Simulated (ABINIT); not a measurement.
# MgSi (P4/mmm) in ABINIT: a series of runs

Aim: see how the results for MgSi move with the level of theory and the settings. Levels: PBE+D3(BJ), PBE+D4. Tasks: relaxation of cell and atoms.

All numbers are computed with ABINIT 10.8.3 (patched build); they aren't measurements. Logs are shortened: lines on timing, memory, paths and dates and some standing lists are left out, and cuts for length are marked. The log counts tension as positive stress, the text compression.

## (1) The structure

Symmetry: P4/mmm, No. 123, tetragonal system. The conventional cell has a = 2.908 Å, b = 2.908 Å, c = 4.103 Å, α = 90.00°, β = 90.00°, γ = 90.00°. Si (site symmetry 4/mmm) has 8 Mg at 2.90 Å and 4 Si at 2.91 Å as nearest neighbours. Around Mg (site symmetry 4/mmm) lie 8 Si at 2.90 Å and 4 Mg at 2.91 Å.

The cell comes from a database or a generator and needn't be the stable form of this composition.

## (2) Relaxation of cell and atoms, PBE+D3(BJ)

run.py reads:

```python
import json, os
import numpy as np
from ase.constraints import FixSymmetry
from ase.optimize import BFGS
from ase.filters import FrechetCellFilter
from ase.units import GPa
from ase.calculators.mixing import SumCalculator
from dftd3.ase import DFTD3
from ase.calculators.abinit import Abinit, AbinitProfile
from ase import Atoms

atoms = Atoms(['Si', 'Mg'],
              cell=[[2.908394, 0.0, 0.0], [0.0, 2.908394, 0.0], [0.0, 0.0, 4.103427]],
              scaled_positions=[[0.5, 0.5, 0.5], [0.0, 0.0, 0.0]],
              pbc=True)

profile = AbinitProfile(command='abinit', pp_paths=[os.path.abspath('pseudos')])
params = dict(
    pps='pawxml', xc='PBE',
    chksymtnons=0,
    tolsym=1e-05,
    ecut=517.0163,
    pawecutdg=1034.0327,
    pawxcdev=0,
    kptopt=1,
    ngkpt=[9, 9, 7],
    nshiftk=1,
    shiftk=[0.0, 0.0, 0.0],
    ixc=11,
    nband=11,
    occopt=3,
    tsmear=0.05,
    nstep=100,
    tolvrs=1e-09,
    prtwf=0,
    prtden=0,
    ecutsm=0.5,
)

atoms.calc = SumCalculator([Abinit(profile=profile, directory='run', **params), DFTD3(method='pbe', damping='d3bj')])
atoms.set_constraint(FixSymmetry(atoms, symprec=1e-4))
opt = BFGS(FrechetCellFilter(atoms), trajectory='opt.traj')
converged = opt.run(fmax=0.05, steps=30)
print('converged', converged)
print('cell (A)', np.round(atoms.cell[:], 5).tolist())
energy = atoms.get_potential_energy()
forces = atoms.get_forces()
stress = atoms.get_stress()
print(f'energy {energy:.6f} eV')
print('forces (eV/A)')
print(np.round(forces, 5))
print('stress (GPa, Voigt, tension positive)', np.round(stress / GPa, 4))
json.dump(dict(energy=energy, forces=forces.tolist(), stress=stress.tolist(), cell=atoms.cell.tolist(), frac=atoms.get_scaled_positions(wrap=False).tolist()), open('results.json', 'w'))
```

Potentials or basis: JTH PAW PBE v2.0.

Launch:

```sh
> python run.py
```

Output:

```text
Step          Energy          fmax
BFGS:    0    -1838.928836        0.824983
BFGS:    1    -1838.938625        0.741331
BFGS:    2    -1838.966887        0.196230
BFGS:    3    -1838.968584        0.117050
BFGS:    4    -1838.968902        0.095912
BFGS:    5    -1838.970907        0.093219
BFGS:    6    -1838.972565        0.082835
BFGS:    7    -1838.972609        0.044578
converged True
cell (A) [[2.94603, -0.0, 0.0], [-0.0, 2.94603, 0.0], [-0.0, 0.0, 3.85676]]
energy -1838.972609 eV
forces (eV/A)
[[0. 0. 0.]
 [0. 0. 0.]]
stress (GPa, Voigt, tension positive) [ 0.4267  0.4267 -0.134  -0.      0.      0.    ]
```

abinit.in:

```text
chksymtnons 0
ecut 517.0163 eV
ecutsm 0.5
ixc 11
kptopt 1
natom 2
nband 11
ngkpt
9 9 7
nshiftk 1
nsppol 1
nstep 100
occopt 3
pawecutdg 1034.0327 eV
pawxcdev 0
prtden 0
prtwf 0
shiftk
0.0 0.0 0.0
tolsym 1e-05
tolvrs 1e-09
tsmear 0.05 eV
#Definition of the unit cell
acell
1.00000000000000 1.00000000000000 1.00000000000000 Angstrom
rprim
2.94603233849787 -0.00000000000000 0.00000000000000
-0.00000000000000 2.94603233849787 0.00000000000000
-0.00000000000000 0.00000000000000 3.85676112991182
chkprim 0 # Allow non-primitive cells
#Definition of the atom types
ntypat 2
znucl 12 14
#Enumerate different atomic species
typat
 2 1
pseudos "./pseudos/Mg.GGA_PBE-JTH.xml,
./pseudos/Si.GGA_PBE-JTH.xml"
#Definition of the atoms
xcart
2.78359713880995 2.78359713880995 3.64411113415336
-0.00000000000000 -0.00000000000000 -0.00000000000000
chkexit 1 # abinit.exit file in the running directory terminates after the current SCF
```

abinit.abo:

```text
.Version 10.8.3 of ABINIT
 Symmetries : space group P4/m m m (#123); Bravais tP (primitive tetrag.)
================================================================================
 Values of the parameters that define the memory need of the present run
     intxc =       0    ionmov =       0      iscf =      17    lmnmax =       8
     lnmax =       4     mgfft =      30  mpssoang =       2    mqgrid =    3001
     natom =       2  nloc_mem =       2    nspden =       1   nspinor =       1
    nsppol =       1      nsym =      16    n1xccc =       1    ntypat =       2
    occopt =       3   xclevel =       2
       mpw =         913          nfft =       17280          nkpt =          60
 PAW method is used; the additional fine FFT grid is defined by:
   mgfftf=        45    nfftf =     46080
================================================================================
================================================================================

--------------------------------------------------------------------------------
------------- Echo of variables that govern the present computation ------------
--------------------------------------------------------------------------------
 -outvars: echo values of preprocessed input variables --------
            acell      1.8897261259E+00  1.8897261259E+00  1.8897261259E+00 Bohr
              amu      2.43050000E+01  2.80855000E+01
          chkexit           1
          chkprim           0
      chksymtnons           0
             ecut      1.89999986E+01 Hartree
           ecutsm      5.00000000E-01 Hartree
                       outvar_i_n : Printing only first  50 k-points.
              ixc          11
                       outvar_i_n : Printing only first  50 k-points.
         kptrlatt        9    0    0      0    9    0      0    0    7
          kptrlen      5.01047485E+01
            natom           2
            nband          11
            ngfft          24      24      30
          ngfftdg          32      32      45
             nkpt          60
            nstep         100
             nsym          16
           ntypat           2
                       prtocc : prtvol=0, do not print more k-points.
           occopt           3
        pawecutdg      3.80000008E+01 Hartree
         pawxcdev           0
           prtden           0
            prtwf           0
            rprim      2.9460323385E+00 -0.0000000000E+00  0.0000000000E+00
                      -0.0000000000E+00  2.9460323385E+00  0.0000000000E+00
                      -0.0000000000E+00  0.0000000000E+00  3.8567611299E+00
          spgroup         123
           tolvrs      1.00000000E-09
           tsmear      1.83746611E-03 Hartree
            typat      2  1
           useylm           1
                       outvars : Printing only first  50 k-points.
           xangst      1.4730161692E+00  1.4730161692E+00  1.9283805649E+00
                      -5.5226009131E-11 -5.5226009131E-11 -7.2302716134E-11
            xcart      2.7835971388E+00  2.7835971388E+00  3.6441111342E+00
                      -1.0436203229E-10 -1.0436203229E-10 -1.3663233165E-10
             xred      4.9999999998E-01  4.9999999998E-01  4.9999999998E-01
                      -1.8745893726E-11 -1.8745893726E-11 -1.8747003949E-11
            znucl       12.00000   14.00000

================================================================================

 chkinp: Checking input parameters for consistency.

================================================================================
== DATASET  1 ==================================================================

--- !DatasetInfo
iteration_state: {dtset: 1, }
dimensions: {natom: 2, nkpt: 60, mband: 11, nsppol: 1, nspinor: 1, nspden: 1, mpw: 913, }
cutoff_energies: {ecut:  19.0, pawecutdg:  38.0, }
electrons: {nelect:   1.40000000E+01, charge:   0.00000000E+00, occopt:   3.00000000E+00, tsmear:   1.83746611E-03, }
meta: {optdriver: 0, ionmov: 0, optcell: 0, iscf: 17, paral_kgb: 0, }
...

 Exchange-correlation functional for the present dataset will be:
[... 122 lines left out ...]
- [ -0.00000000E+00,  -0.00000000E+00,  -0.00000000E+00, ]
- [ -0.00000000E+00,  -0.00000000E+00,  -0.00000000E+00, ]
force_length_stats: {min:   0.00000000E+00, max:   0.00000000E+00, mean:   0.00000000E+00, }
...

 Integrated electronic density in atomic spheres:
 ------------------------------------------------
 Atom  Sphere_radius  Integrated_density
    1        1.90945          1.45661190
    2        1.90158          8.24192203

================================================================================

 ----iterations are completed or convergence reached----

 Mean square residual over all n,k,spin=   53.034E-11; max=  24.925E-08
 reduced coordinates (array xred) for    2 atoms
       0.499999999981      0.499999999981      0.499999999981
      -0.000000000019     -0.000000000019     -0.000000000019
 rms dE/dt=  0.0000E+00; max dE/dt=  0.0000E+00; dE/dt below (all hartree)
    1       0.000000000000      0.000000000000      0.000000000000
    2       0.000000000000      0.000000000000      0.000000000000

 cartesian coordinates (angstrom) at end:
    1      1.47301616919371     1.47301616919371     1.92838056488361
    2     -0.00000000005523    -0.00000000005523    -0.00000000007230

 cartesian forces (hartree/bohr) at end:
    1     -0.00000000000000    -0.00000000000000    -0.00000000000000
    2     -0.00000000000000    -0.00000000000000    -0.00000000000000
 frms,max,avg= 0.0000000E+00 0.0000000E+00   0.000E+00  0.000E+00  0.000E+00 h/b

 cartesian forces (eV/Angstrom) at end:
    1     -0.00000000000000    -0.00000000000000    -0.00000000000000
    2     -0.00000000000000    -0.00000000000000    -0.00000000000000
 frms,max,avg= 0.0000000E+00 0.0000000E+00   0.000E+00  0.000E+00  0.000E+00 e/A
 length scales=  1.889726125908  1.889726125908  1.889726125908 bohr
              =  1.000000000000  1.000000000000  1.000000000000 angstroms
 Fermi (or HOMO) energy (hartree) =   0.26220   Average Vxc (hartree)=  -0.36559
 Eigenvalues (hartree) for nkpt=  60  k points:
 kpt#   1, nband= 11, wtk=  0.00176, kpt=  0.0000  0.0000  0.0000 (reduced coord)
  -2.52664   -1.30446   -1.30432   -1.30432   -0.15222    0.18747    0.26816    0.40672
   0.40672    0.45128    0.55616
      occupation numbers for kpt#   1
   2.00000    2.00000    2.00000    2.00000    2.00000    2.00000    0.07521    0.00000
   0.00000    0.00000    0.00000
 prteigrs : prtvol=0 or 1, do not print more k-points.

--- !EnergyTerms
iteration_state     : {dtset: 1, }
comment             : Components of total free energy in Hartree
kinetic             :  4.99398764880404E+00
hartree             :  1.58749507784563E+01
xc                  : -3.61394155839056E+00
Ewald energy        : -3.20703088411349E+01
psp_core            :  1.01222866041337E+00
local_psp           : -4.64399378523781E+01
PAW spherical_terms : -7.30999863736910E+00
internal            : -6.75530198015990E+01
'-kT*entropy'       : -2.71582395039578E-04
total_energy        : -6.75532913839941E+01
total_energy_eV     : -1.83821870403716E+03
...

--- !EnergyTermsDC
iteration_state     : {dtset: 1, }
comment             : '"Double-counting" decomposition of free energy'
band_energy         : -1.23078948175521E+01
Ewald energy        : -3.20703088411349E+01
psp_core            :  1.01222866041337E+00
xc_dc               : -1.61989347137707E+01
PAW spherical_terms : -7.98811289254131E+00
internal            : -6.75530226045857E+01
'-kT*entropy'       : -2.71582395039578E-04
total_energy_dc     : -6.75532941869808E+01
total_energy_dc_eV  : -1.83821878031032E+03
...

--- !EnergyTermsWithPAWCore
iteration_state     : {dtset: 1, }
comment             : 'Components of total free energy, including PAW core contributions'
Total energy        : -4.90361950294757E+02
Total energy DC     : -4.90361953097744E+02
Total energy (eV)   : -1.33434284298032E+04
Total energy DC (eV): -1.33434285060763E+04
...

 Cartesian components of stress tensor (hartree/bohr^3)
  sigma(1 1)= -1.11520163E-04  sigma(3 2)=  0.00000000E+00
  sigma(2 2)= -1.11520163E-04  sigma(3 1)=  0.00000000E+00
  sigma(3 3)= -1.30085900E-04  sigma(2 1)=  0.00000000E+00

-Cartesian components of stress tensor (GPa)         [Pressure=  3.4631E+00 GPa]
- sigma(1 1)= -3.28103647E+00  sigma(3 2)=  0.00000000E+00
- sigma(2 2)= -3.28103647E+00  sigma(3 1)=  0.00000000E+00
- sigma(3 3)= -3.82725932E+00  sigma(2 1)=  0.00000000E+00

== END DATASET(S) ==============================================================
================================================================================

 -outvars: echo values of variables after computation  --------
            acell      1.8897261259E+00  1.8897261259E+00  1.8897261259E+00 Bohr
           etotal     -6.7553294187E+01
            fcart     -0.0000000000E+00 -0.0000000000E+00 -0.0000000000E+00
                      -0.0000000000E+00 -0.0000000000E+00 -0.0000000000E+00
            rprim      2.9460323385E+00 -0.0000000000E+00  0.0000000000E+00
                      -0.0000000000E+00  2.9460323385E+00  0.0000000000E+00
                      -0.0000000000E+00  0.0000000000E+00  3.8567611299E+00
           strten     -1.1152016295E-04 -1.1152016295E-04 -1.3008590015E-04
                       0.0000000000E+00  0.0000000000E+00  0.0000000000E+00
           xangst      1.4730161692E+00  1.4730161692E+00  1.9283805649E+00
                      -5.5226009131E-11 -5.5226009131E-11 -7.2302716134E-11
             xred      4.9999999998E-01  4.9999999998E-01  4.9999999998E-01
                      -1.8745893726E-11 -1.8745893726E-11 -1.8747003949E-11
 Calculation completed.
```

Wall time 3.5 min (1 thread of Arm Neoverse V2, shared host); peak memory 0.1 GiB.

Results:

```
Free energy                                           : -1838.9727 eV
Relaxed volume                                        : 16.74 Å³/atom
Relaxed cell                                          : a = 2.946 Å, b = 2.946 Å, c = 3.857 Å, α = 90.00°, β = 90.00°, γ = 90.00°
Space group after relaxing (to 0.05 Å)                : P4/mmm (No. 123)
Energy gained by relaxing                             : 21.9 meV/atom
Ionic steps                                           : 8
Pressure after relaxing                               : -0.2 GPa
Band gap on the k mesh                                : none (metal or under the smearing width)
Valence electrons inside the program's atomic spheres : Si 1.46; Mg 8.24
Dispersion energy per atom                            : -0.377 eV
```

The path:
| step | energy change (eV) | largest force (eV/Å) | pressure (GPa) | volume (Å³) |
| --- | --- | --- | --- | --- |
| 1 | 0.0000 | 0.0000 | -3.29 | 34.71 |
| 2 | -0.0098 | 0.0000 | -2.83 | 34.45 |
| 3 | -0.0381 | 0.0000 | 1.68 | 32.42 |
| 4 | -0.0397 | 0.0000 | 0.68 | 32.81 |
| 5 | -0.0401 | 0.0000 | 0.47 | 32.91 |
| 6 | -0.0421 | 0.0000 | -0.10 | 33.23 |
| 7 | -0.0437 | 0.0000 | -0.33 | 33.45 |
| 8 | -0.0438 | 0.0000 | -0.24 | 33.47 |

Final structure:
```
Si Mg
1.0
     2.94603    0.00000    0.00000
     0.00000    2.94603    0.00000
     0.00000    0.00000    3.85676
Si Mg
1 1
Direct
  0.50000 0.50000 0.50000
  0.00000 0.00000 0.00000
```

Caveat: the log and the count of SCF iterations are those of the last ABINIT call alone; pairwise dispersion overbinds metals, which lowers pressure and volume.

(Part 1 of 2 ends here.)
